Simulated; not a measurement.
# TiO: one candidate structure

Aim: relax TiO from this start, structure listed in a database for this formula (P-62m, No. 189), and see where it ends.

Method: DFT r2SCAN, scalar-relativistic, plane waves, PAW.

## Step 1: The starting structure

The structure is hexagonal, space group P-62m (No. 189). The conventional cell has a = 4.989 Å, b = 4.989 Å, c = 2.873 Å, α = 90.00°, β = 90.00°, γ = 120.00°. Around Ti (site symmetry -6) lie 6 O at 2.10 Å. Ti (site symmetry -62m) is surrounded by 3 O at 1.97 Å. Around O (site symmetry m2m) lie 5 Ti at 1.97 to 2.10 Å.

As a file:

```
Ti O
1.0
     4.98909    0.00000    0.00000
    -2.49454    4.32068    0.00000
     0.00000    0.00000    2.87331
Ti O
3 3
Direct
  0.66667 0.33333 0.50000
  0.33333 0.66667 0.50000
  0.00000 0.00000 0.00000
  0.60556 0.60556 0.00000
  0.39444 0.00000 0.00000
  0.00000 0.39444 0.00000
```

## Step 2: Probe: one point at the start

Contents of input.yaml:

```yaml
crystal:
  lattice:
    - [4.989087772, 0.0, 0.0]
    - [-2.494543886, 4.3206767523, 0.0]
    - [0.0, 0.0, 2.87331344]
  atoms:
    - { symbol: Ti, position: [0.66666667, 0.33333333, 0.5], spin: 1.0 }
    - { symbol: Ti, position: [0.33333333, 0.66666667, 0.5], spin: 1.0 }
    - { symbol: Ti, position: [0.0, 0.0, 0.0], spin: 1.0 }
    - { symbol: O, position: [0.60555924, 0.60555924, 0.0] }
    - { symbol: O, position: [0.39444076, 0.0, 0.0] }
    - { symbol: O, position: [0.0, 0.39444076, 0.0] }
basis:
  ecutwfc: 500
kpoints:
  mp_grid: { grid: [6, 6, 6] }
hamiltonian:
  xc: r2scan
scf:
  occupations: { method: gaussian, width: 0.1 }
  lower_state_search: "off"
output:
  forces: true
  stress: true
  eigenvalues: true
  populations: true
magnetization:
  spin_polarized: true
```

On the command line:

```sh
> dft run input.yaml --threads 1 --pin off --max-ram 2560MiB --backend cpu --events-out ev --progress --plain --runs-dir out
```

Standard output, cut to the lines that bear on the results:

```text
[...]
this state was not tested for a lower state beside it, because the mixer in use, unlike msr1, does not test its closes by its own steps (another_mixer; see scf.mixing.algorithm and scf.lower_state_search)
SCF converged after 20 iterations
Magnetization: 0.0000 μB (27.0000 up, 27.0000 down)
Absolute magnetization: 0.0000 μB (∫|ρ↑−ρ↓|, with the PAW one-centre terms)
Spin contamination: 0.0000 ħ² per cell (⟨S²⟩ above its minimum at these occupations)
Per-site moments (μB) at R_I (Å): [(-6.190766367119071e-7, 0.8667985001749767), (-6.190766364657874e-7, 0.8667985001749766), (2.431606700388471e-6, 0.8117585736574755), (-3.471672762003115e-7, 0.8117585736574755), (-3.4716727629002866e-7, 0.8117585736574756), (-3.471672763184171e-7, [...]
Free energy (F): -9227.935717 eV
[...]
E sigma→0 (E₀):  -9227.933952 eV
Entropy (-TS):   -0.003529 eV (-0.588 meV/atom)
Fermi energy:    16.065207 eV
[...]
--- Forces (eV/Å), atoms counted from 1 ---
  atom   1  Ti    -0.00000000     0.00000000     0.00000000
  atom   2  Ti     0.00000000     0.00000000     0.00000000
  atom   3  Ti    -0.00000000     0.00000000     0.00000000
  atom   4  O      0.01309013     0.02267277     0.00000000
  atom   5  O     -0.02618026     0.00000000     0.00000000
  atom   6  O      0.01309013    -0.02267277     0.00000000
[...]
--- Stress (GPa, compression-positive) ---
       -1.649888       0.000000       0.000000
       -0.000000      -1.649888       0.000000
        0.000000       0.000000      -1.209049
  P = ⅓ Tr σ = -1.5029 GPa (-15.029 kbar)
--- Band table (eV; the first three rows and the last of 56) ---
[...]
--- Löwdin populations: 6 sites ---
  site symbol       q [e]    m [muB]
     0     Ti     11.1468    -0.0000
     1     Ti     11.1468    -0.0000
     2     Ti     11.3270     0.0000
     3      O      6.6895    -0.0000
     4      O      6.6895    -0.0000
     5      O      6.6895    -0.0000
  spilling = 0.005757 (of n_electrons = 54.000000)
```

Wall time 29 s (1 thread of Intel Xeon 6975P-C (Granite Rapids), shared host); peak memory 0.58 GiB.

Per atom:

```tsv
atom	Löwdin electrons
Ti1	11.15
Ti2	11.15
Ti3	11.33
O4	6.69
O5	6.69
O6	6.69
```

The Löwdin counts miss 0.31 of the 54 electrons, which the atomic orbitals do not span, so they are no charges.

From the probe: pressure -1.5 GPa, largest force 0.03 eV/Å, gap on this mesh none (metal). By this gap the next run takes a mesh of 12×12×14.

## Step 3: Relaxing cell and atoms

Contents of input.yaml:

```yaml
crystal:
  lattice:
    - [4.989087772, 0.0, 0.0]
    - [-2.494543886, 4.3206767523, 0.0]
    - [0.0, 0.0, 2.87331344]
  atoms:
    - { symbol: Ti, position: [0.66666667, 0.33333333, 0.5] }
    - { symbol: Ti, position: [0.33333333, 0.66666667, 0.5] }
    - { symbol: Ti, position: [0.0, 0.0, 0.0] }
    - { symbol: O, position: [0.60555924, 0.60555924, 0.0] }
    - { symbol: O, position: [0.39444076, 0.0, 0.0] }
    - { symbol: O, position: [0.0, 0.39444076, 0.0] }
basis:
  ecutwfc: 500
kpoints:
  mp_grid: { grid: [12, 12, 14] }
hamiltonian:
  xc: r2scan
scf:
  occupations: { method: gaussian, width: 0.1 }
output:
  forces: true
  stress: true
  eigenvalues: true
relax:
  adjacent_minimum: "off"
  f_tol: 0.01
  max_steps: 80
  cell: { stress_tol: 0.05 }
```

On the command line:

```sh
> dft run input.yaml --threads 1 --pin off --max-ram 2560MiB --backend cpu --events-out ev --progress --plain --runs-dir out
```

Standard output:

```text
Warning: RAYON_NUM_THREADS=1 ignored (pool sized by the plan → 1); use --threads N
Engine: dft, x86_64-unknown-linux-gnu
Pseudopotentials: kind: paw
Pseudopotential: Ti, paw, valence charge 12, recommended cutoff 500 eV (meta_gga), Ti.paw
Pseudopotential: O, paw, valence charge 6, recommended cutoff 500 eV (meta_gga), O.paw
Functional definition: r2SCAN
  parameter k0 = 0.174
  parameter k1 = 0.065
  parameter a1 = 4.9479
  exchange = r2scan_x(k0 = k0, k1 = k1, a1 = a1)
  correlation = r2scan_c
Crystal: 6 atoms, lattice volume = 61.938 Å³
Basis set: ecut = 500 eV, 1565 PW (Γ), exchange–correlation on 160×160×96 points (64 copies of the dense FFT grid, shifted against one another)
Bands: 33, of which v1, the nominal top of the filled ones, is band 27 counted from 1 (26 counted from 0)
Symmetry: 12 space group operations
Space group: P-62m (ITA 189), of the structure as read, at distance tolerance 4.0e-5 Å
k-points: 152 of 2016 (time reversal used)
Non-local potential: Ti, projectors of the file, l = 0: 3, l = 1: 2, l = 2: 3, l = 3: 1
Non-local potential: O, projectors of the file, l = 0: 2, l = 1: 2, l = 2: 1
PAW form: soft (Blöchl's): semilocal exchange-correlation on the pseudo side does not see the compensation charge
PAW frozen core: Ti, regenerated for the run's functional (the file was generated under x = pbe(κ = 0.804, μ = 0.2195149727645171), c = pbe(β = 0.06672455060314922))
PAW frozen core: O, regenerated for the run's functional (the file was generated under x = pbe(κ = 0.804, μ = 0.2195149727645171), c = pbe(β = 0.06672455060314922))
PAW one-centre angular grid: Ti, 590 points (default); XC on 160 Gauss nodes
PAW one-centre angular grid: O, 302 points (default); XC on 160 Gauss nodes
Initial density: superposition of atomic densities (neutral atoms: chi_scale 0, normalization atom), corrected by the library's trained network
Initial wavefunctions: pseudopotential atomic-orbital guess
Functional: x = r2scan, c = r2scan; τ floored in thin density (d = 2e-4 eV/Å³)
SCF iter   1: F=—  HF=-9227.695228 eV  |F-HF|=—  |Δ(HF+E_count)|=         —  Δρ=2.53e-2  dr2=3.96e-1  dr2_τ=3.30e-1  ethr=1.77e-3  ⟨swp⟩=4.8  Hψ=19471  notcnv=0
preconditioner: auto → Kerker (q_TF=auto, 2.667 Å⁻¹)  [metal: Δε(μ)=0.021 eV  Ē_g=10.856 eV  σ=0.100 eV  W_gap=0.12  n_scr=26 (ndim 8)  ℏωp=25.8 eV  f_vac=0.000  D(μ)=0.54/eV (n_scr^D=0)]
SCF iter   2: F=—  HF=-9227.928887 eV  |F-HF|=—  |Δ(HF+E_count)|=   2.34e-1  Δρ=8.82e-3  dr2=3.38e-2  dr2_τ=7.99e-3  ethr=7.34e-4  ⟨swp⟩=2.9  Hψ=10765  notcnv=0  defer=206
SCF iter   3: F=—  HF=-9227.932470 eV  |F-HF|=—  |Δ(HF+E_count)|=   3.58e-3  Δρ=4.69e-3  dr2=6.91e-3  dr2_τ=8.59e-4  ethr=6.27e-5  ⟨swp⟩=2.0  Hψ=6512  notcnv=0  defer=206
SCF iter   4: F=—  HF=-9227.935806 eV  |F-HF|=—  |Δ(HF+E_count)|=   3.34e-3  Δρ=3.15e-3  dr2=1.12e-2  dr2_τ=4.84e-4  ethr=1.28e-5  ⟨swp⟩=2.0  Hψ=8177  notcnv=0  defer=206
SCF iter   5: F=—  HF=-9227.935278 eV  |F-HF|=—  |Δ(HF+E_count)|=   5.27e-4  Δρ=5.60e-4  dr2=1.96e-4  dr2_τ=8.59e-6  ethr=1.28e-5  ⟨swp⟩=2.0  Hψ=5483  notcnv=0  defer=206
SCF iter   6: F=—  HF=-9227.935344 eV  |F-HF|=—  |Δ(HF+E_count)|=   6.54e-5  Δρ=3.09e-4  dr2=5.66e-5  dr2_τ=3.52e-6  ethr=3.64e-7  ⟨swp⟩=2.0  Hψ=7094  notcnv=0  defer=206
SCF iter   7: F=—  HF=-9227.935341 eV  |F-HF|=—  |Δ(HF+E_count)|=   2.07e-6  Δρ=8.04e-5  dr2=3.85e-6  dr2_τ=3.49e-7  ethr=1.05e-7  ⟨swp⟩=2.0  Hψ=7011  notcnv=0  defer=206
SCF iter   8: F=—  HF=-9227.935343 eV  |F-HF|=—  |Δ(HF+E_count)|=   1.24e-6  Δρ=2.03e-5  dr2=2.83e-7  dr2_τ=1.15e-8  ethr=7.13e-9  ⟨swp⟩=2.0  Hψ=6512  notcnv=0  defer=206
SCF iter   9: F=-9227.935343 eV  HF=-9227.935343 eV  |F-HF|=3.73e-9  |Δ(HF+E_count)|=   7.44e-8  Δρ=5.75e-6  dr2=2.46e-8  dr2_τ=6.38e-10  ethr=1.85e-10  ⟨swp⟩=9.7  Hψ=19969  notcnv=0
SCF 1 converged in 9 iterations: F = -9227.935343 eV  dr2 = 2.46e-8
relax step   1: F+E_penalty+E_count = -9227.93534281 eV  Δ(F+E_penalty+E_count) = +0.000e0 eV  max|allowed force component| = 3.286e-2 eV/Å  Δτ_max = 0.0000 Å  P = -1.516 GPa  Ω = 61.938 Å³  (9 SCF iters, dr2 threshold 1.00e-7 eV, accepted)
Crystal: 6 atoms, lattice volume = 61.643 Å³
Initial density: handed on by an earlier stage of this run
Initial wavefunctions: those handed on with the density
iter 1 solved again at ethr=2.87e-7 eV; its pass at ethr=3.10e-3 eV (dr2=1.55e-4 eV) is discarded
SCF iter   1: F=—  HF=-9227.936179 eV  |F-HF|=—  |Δ(HF+E_count)|=         —  Δρ=3.90e-4  dr2=1.52e-4  dr2_τ=1.01e-3  ethr=2.87e-7  ⟨swp⟩=2.1  Hψ=27009  notcnv=0
preconditioner: auto → Kerker (q_TF=auto, 2.669 Å⁻¹)  [metal: Δε(μ)=0.045 eV  Ē_g=10.499 eV  σ=0.100 eV  W_gap=0.24  n_scr=26 (ndim 8)  ℏωp=25.9 eV  f_vac=0.000  D(μ)=0.54/eV (n_scr^D=0)]
SCF iter   2: F=—  HF=-9227.937367 eV  |F-HF|=—  |Δ(HF+E_count)|=   1.19e-3  Δρ=3.04e-4  dr2=5.01e-5  dr2_τ=5.50e-6  ethr=2.82e-7  ⟨swp⟩=2.0  Hψ=9135  notcnv=0
SCF iter   3: F=—  HF=-9227.937366 eV  |F-HF|=—  |Δ(HF+E_count)|=   1.23e-6  Δρ=1.38e-4  dr2=1.57e-5  dr2_τ=9.64e-7  ethr=9.28e-8  ⟨swp⟩=2.3  Hψ=6637  notcnv=0
SCF iter   4: F=—  HF=-9227.937368 eV  |F-HF|=—  |Δ(HF+E_count)|=   1.34e-6  Δρ=6.18e-5  dr2=3.26e-6  dr2_τ=1.20e-7  ethr=2.91e-8  ⟨swp⟩=2.0  Hψ=5498  notcnv=0
SCF iter   5: F=—  HF=-9227.937368 eV  |F-HF|=—  |Δ(HF+E_count)|=   4.80e-7  Δρ=2.83e-5  dr2=9.15e-7  dr2_τ=1.92e-8  ethr=6.03e-9  ⟨swp⟩=1.3  Hψ=5456  notcnv=0
SCF iter   6: F=-9227.937368 eV  HF=-9227.937368 eV  |F-HF|=8.19e-8  |Δ(HF+E_count)|=   5.75e-8  Δρ=1.51e-5  dr2=1.27e-7  dr2_τ=1.39e-8  ethr=1.11e-9  ⟨swp⟩=4.4  Hψ=16101  notcnv=0
SCF 2 converged in 6 iterations: F = -9227.937368 eV  dr2 = 1.27e-7
relax step   2: F+E_penalty+E_count = -9227.93736801 eV  Δ(F+E_penalty+E_count) = -2.025e-3 eV  max|allowed force component| = 1.412e-2 eV/Å  Δτ_max = 0.0002 Å  P = -0.393 GPa  Ω = 61.643 Å³  energy of the carried Pulay correction = +2.514e-4 eV  (6 SCF iters, dr2 threshold 6.00e-7 eV, accepted)
Crystal: 6 atoms, lattice volume = 61.543 Å³
iter 1 solved again at ethr=3.68e-8 eV; its pass at ethr=3.10e-3 eV (dr2=1.99e-5 eV) is discarded
SCF iter   1: F=—  HF=-9227.937444 eV  |F-HF|=—  |Δ(HF+E_count)|=         —  Δρ=1.41e-4  dr2=1.81e-5  dr2_τ=1.63e-4  ethr=3.68e-8  ⟨swp⟩=2.2  Hψ=26847  notcnv=0
preconditioner: auto → Kerker (q_TF=auto, 2.669 Å⁻¹)  [metal: Δε(μ)=0.044 eV  Ē_g=10.509 eV  σ=0.100 eV  W_gap=0.23  n_scr=26 (ndim 8)  ℏωp=25.9 eV  f_vac=0.000  D(μ)=0.54/eV (n_scr^D=0)]
SCF iter   2: F=—  HF=-9227.937586 eV  |F-HF|=—  |Δ(HF+E_count)|=   1.42e-4  Δρ=1.15e-4  dr2=7.26e-6  dr2_τ=7.62e-7  ethr=3.36e-8  ⟨swp⟩=2.0  Hψ=9116  notcnv=0
SCF iter   3: F=—  HF=-9227.937586 eV  |F-HF|=—  |Δ(HF+E_count)|=   1.03e-7  Δρ=5.51e-5  dr2=2.36e-6  dr2_τ=1.49e-7  ethr=1.34e-8  ⟨swp⟩=2.3  Hψ=6576  notcnv=0
SCF iter   4: F=—  HF=-9227.937587 eV  |F-HF|=—  |Δ(HF+E_count)|=   2.82e-7  Δρ=2.45e-5  dr2=4.33e-7  dr2_τ=2.36e-8  ethr=7.93e-10  ⟨swp⟩=3.0  Hψ=17415  notcnv=0
SCF iter   5: F=-9227.937586 eV  HF=-9227.937587 eV  |F-HF|=6.07e-8  |Δ(HF+E_count)|=   3.07e-8  Δρ=1.30e-5  dr2=1.39e-7  dr2_τ=1.05e-8  ethr=7.93e-10  ⟨swp⟩=4.0  Hψ=15189  notcnv=0
SCF 3 converged in 5 iterations: F = -9227.937586 eV  dr2 = 1.39e-7
relax step   3: F+E_penalty+E_count = -9227.93758648 eV  Δ(F+E_penalty+E_count) = -2.185e-4 eV  max|allowed force component| = 1.450e-3 eV/Å  Δτ_max = 0.0006 Å  P = +0.006 GPa  Ω = 61.543 Å³  energy of the carried Pulay correction = +3.367e-4 eV  (5 SCF iters, dr2 threshold 4.28e-7 eV, accepted)
Initial wavefunctions: pseudopotential atomic-orbital guess (no wavefunctions were taken with the density)
iter 1 solved again at ethr=7.93e-9 eV; its pass at ethr=3.10e-3 eV (dr2=4.28e-6 eV) is discarded
SCF iter   1: F=—  HF=-9227.937252 eV  |F-HF|=—  |Δ(HF+E_count)|=         —  Δρ=2.69e-5  dr2=1.75e-7  dr2_τ=2.52e-7  ethr=7.93e-9  ⟨swp⟩=4.3  Hψ=33682  notcnv=0
preconditioner: auto → Kerker (q_TF=auto, 2.669 Å⁻¹)  [metal: Δε(μ)=0.043 eV  Ē_g=10.509 eV  σ=0.100 eV  W_gap=0.23  n_scr=26 (ndim 8)  ℏωp=25.9 eV  f_vac=0.000  D(μ)=0.54/eV (n_scr^D=0)]
SCF iter   2: F=—  HF=-9227.937252 eV  |F-HF|=—  |Δ(HF+E_count)|=   3.17e-7  Δρ=1.48e-5  dr2=5.40e-8  dr2_τ=1.77e-8  ethr=3.24e-10  ⟨swp⟩=2.0  Hψ=6710  notcnv=0
SCF iter   3: F=—  HF=-9227.937252 eV  |F-HF|=—  |Δ(HF+E_count)|=   2.28e-8  Δρ=8.14e-6  dr2=3.33e-8  dr2_τ=4.63e-9  ethr=1.00e-10  ⟨swp⟩=2.6  Hψ=7051  notcnv=0
SCF iter   4: F=—  HF=-9227.937252 eV  |F-HF|=—  |Δ(HF+E_count)|=   8.81e-9  Δρ=2.42e-6  dr2=3.08e-9  dr2_τ=4.29e-10  ethr=6.17e-11  ⟨swp⟩=2.1  Hψ=6754  notcnv=0
SCF iter   5: F=—  HF=-9227.937252 eV  |F-HF|=—  |Δ(HF+E_count)|=  2.15e-10  Δρ=1.19e-6  dr2=5.29e-10  dr2_τ=1.15e-10  ethr=5.70e-12  ⟨swp⟩=2.0  Hψ=7164  notcnv=0
SCF iter   6: F=-9227.937252 eV  HF=-9227.937252 eV  |F-HF|=3.64e-12  |Δ(HF+E_count)|=  1.46e-10  Δρ=2.25e-7  dr2=2.76e-11  dr2_τ=4.48e-12  ethr=1.00e-12  ⟨swp⟩=3.0  Hψ=18709  notcnv=0
SCF 4 converged in 6 iterations: F = -9227.937252 eV  dr2 = 2.76e-11
relax step   4: F+E_penalty+E_count = -9227.93725219 eV  Δ(F+E_penalty+E_count) = +3.343e-4 eV  max|allowed force component| = 1.613e-3 eV/Å  Δτ_max = 0.0000 Å  P = +0.007 GPa  Ω = 61.543 Å³  stress off target by 4.25e-2 GPa  SCF on the basis re-selected at this cell (its energy is not comparable with the rows above)  (6 SCF iters)
basis re-selected at this cell: Δ(F+E_penalty+E_count) = +3.343e-4 eV, ΔP = +0.002 GPa vs the last step (what re-selecting the basis moved, of the pressure what is left beyond the Pulay correction that the steps carried, after the strain that the cell walked since its last selection, with what the two solves' SCF thresholds leave and, on support functions, any second-order correction that the steps lacked; it is no measure of the basis error at this ecutwfc). This SCF's stress stands 4.25e-2 GPa from its target on what of the cell is left free (relax.cell.stress_tol is 5.00e-2 GPa) and its largest allowed force component is 1.61e-3 eV/Å (relax.f_tol is 1.00e-2 eV/Å): within both
SCF converged after 6 iterations
Free energy (F): -9227.937252 eV
Harris-Foulkes:  -9227.937252 eV  (|F-HF|=3.64e-12)
Internal energy: -9227.934564 eV  (E = F + TS)
E sigma→0 (E₀):  -9227.935908 eV
Entropy (-TS):   -0.002688 eV (-0.448 meV/atom)
Fermi energy:    16.199554 eV
--- Per-component energies (eV) ---
  E_band       = -412.633185
  E_kinetic    = 1358.628486
  E_local      = -2990.088128  (includes V_loc(G=0)·N_el)
  E_nonlocal   = 162.693155
  E_hartree    = 1191.011455
  E_xc         = -504.135768
  E_vxc        = -721.881544  (∫ρ·V_xc dr)
  E_paw        = -3650.638812  (= ΣΔE_a)
  E_vpaw       = -651.294406  (= ΣTr[D̂ρ^β])
  E_aug_tail   = 0.003295  (compensation charges beyond the density's cutoff)
  E_vtau       = 47.282870  (kinetic-family band-sum trace: ∫τ·v_τ [+ j·A + Jᵃ·Aᵃ] dr)
  E_ewald      = -4794.552053
  E_core_change = -0.856194  (= ΣΔE_core)
  E_smearing   = -0.002688  (= −TS)
  E_closure    = -0.000000  (closes the sum)
  Σ components = -9227.937252   (vs F -9227.937252, Δ=0.00e0)
--- Forces (eV/Å), atoms counted from 1 ---
  atom   1  Ti    -0.00000000     0.00000000     0.00000000
  atom   2  Ti    -0.00000000     0.00000000     0.00000000
  atom   3  Ti     0.00000000     0.00000000    -0.00000000
  atom   4  O      0.00080654     0.00139697     0.00000000
  atom   5  O     -0.00161308     0.00000000     0.00000000
  atom   6  O      0.00080654    -0.00139697     0.00000000
  max |Σ_I F_I| component: 4.16e-17 eV/Å
--- Stress (GPa, compression-positive) ---
       -0.010261      -0.000000      -0.000000
       -0.000000      -0.010261       0.000000
       -0.000000       0.000000       0.042482
  P = ⅓ Tr σ = 0.0073 GPa (0.073 kbar)
--- Band table (eV; the first three rows and the last of 152) ---
  k-point 0: bands = ["-44.5469", "-44.4650", "-44.0153", "-19.9772", "-19.9772", "-19.6730", "-19.6730", "-19.6260", "-19.5329", "-19.3576", "-19.3576", "-18.8017", "-7.2773", "-5.7328", "-5.7328", "6.4974", "8.1385", "8.1385", "9.1212", "9.1212", "9.2608", "9.9489", "9.9489", "10.2695", "12.5145", "15.3024", "15.3528", "15.3528", "16.7048", "16.7048", "17.0812", "17.0812", "17.3710"]
  k-point 1: bands = ["-44.5439", "-44.4624", "-44.0130", "-19.9696", "-19.9696", "-19.6674", "-19.6674", "-19.6584", "-19.5569", "-19.3582", "-19.3582", "-18.8231", "-7.2237", "-5.7443", "-5.7443", "6.5859", "8.1025", "8.1025", "9.0795", "9.0795", "9.2911", "9.9274", "9.9274", "9.9736", "12.8150", "15.2740", "15.2740", "15.4235", "16.8090", "16.8090", "17.1352", "17.1352", "17.4093"]
  k-point 2: bands = ["-44.5356", "-44.4551", "-44.0064", "-19.9483", "-19.9483", "-19.7482", "-19.6512", "-19.6512", "-19.6238", "-19.3604", "-19.3604", "-18.8829", "-7.0732", "-5.7768", "-5.7768", "6.8367", "7.9981", "7.9981", "8.9659", "8.9659", "9.2035", "9.5108", "9.8783", "9.8783", "13.4857", "15.1037", "15.1037", "15.7760", "16.9996", "16.9996", "17.2380", "17.2380", "17.5191"]
  k-point 151: bands = ["-44.4496", "-44.4496", "-43.9676", "-20.1509", "-20.1509", "-19.8728", "-19.6759", "-19.6759", "-19.4908", "-19.3781", "-19.3781", "-19.2067", "-6.1634", "-5.9397", "-5.9397", "7.4192", "7.4192", "7.7641", "7.7641", "8.0674", "8.2428", "8.9005", "10.1186", "10.1186", "14.6306", "14.6763", "14.6763", "17.4731", "17.4731", "17.7264", "17.7928", "17.7928", "18.0680"]
--- Relaxed structure (3 steps of the walk, 3 accepted, 1 SCFs on fresh bases) ---
  F+E_penalty+E_count = -9227.93725219 eV   max|allowed force component| = 1.613e-3 eV/Å   (the final SCF, on the basis selected at the relaxed cell)
  cell:  # Å, volume = 61.5433 Å³
    - [4.978939266897412, 0.0, 0.0]
    - [-2.489469633448706, 4.311887889033028, 0.0]
    - [0.0, 0.0, 2.8666612253143544]
  atoms:
    - { symbol: Ti, position: [0.6666666666666667, 0.33333333333333337, 0.5000000000000001] }
    - { symbol: Ti, position: [0.33333333333333337, 0.6666666666666667, 0.5000000000000001] }
    - { symbol: Ti, position: [-7.626523753366621e-21, 1.0455558957605554e-21, 0.0] }
    - { symbol: O, position: [0.6057143011294085, 0.6057143011294085, 0.0] }
    - { symbol: O, position: [0.39428569887059167, 1.0455558957605108e-21, 0.0] }
    - { symbol: O, position: [-2.7755575615628914e-17, 0.3942856988705916, 0.0] }
```

It took 1.9 min on 1 thread of Intel Xeon 6975P-C (Granite Rapids), shared host; peak memory 0.74 GiB.

Step by step:

| step | energy from step 1 (eV/cell) | largest force component (eV/Å) | pressure (GPa) | volume (Å³) |
| --- | --- | --- | --- | --- |
| 1 | 0.0000 | 0.0329 | -1.52 | 61.94 |
| 2 | -0.0020 | 0.0141 | -0.39 | 61.64 |
| 3 | -0.0022 | 0.0014 | 0.01 | 61.54 |
| 4 | -0.0019 | 0.0016 | 0.01 | 61.54 |

Step 1 is the start. Step 4 repeats the geometry before it on a plane-wave basis chosen anew for that cell, so its energy need not be comparable with the rows above.

|  | before | after | change |
| --- | --- | --- | --- |
| a (Å) | 4.989 | 4.979 | -0.2 % |
| b (Å) | 4.989 | 4.979 | -0.2 % |
| c (Å) | 2.873 | 2.867 | -0.2 % |
| volume (Å³/atom) | 10.32 | 10.26 | -0.6 % |
| shortest distance (Å) | 1.968 | 1.963 | -0.2 % |
| space group (0.01 Å) | P-62m | P-62m | same |

Forces and stress were held to the start's 12 operations: a distortion of lower symmetry was not tested.

(Continued in part 2 of 2.)
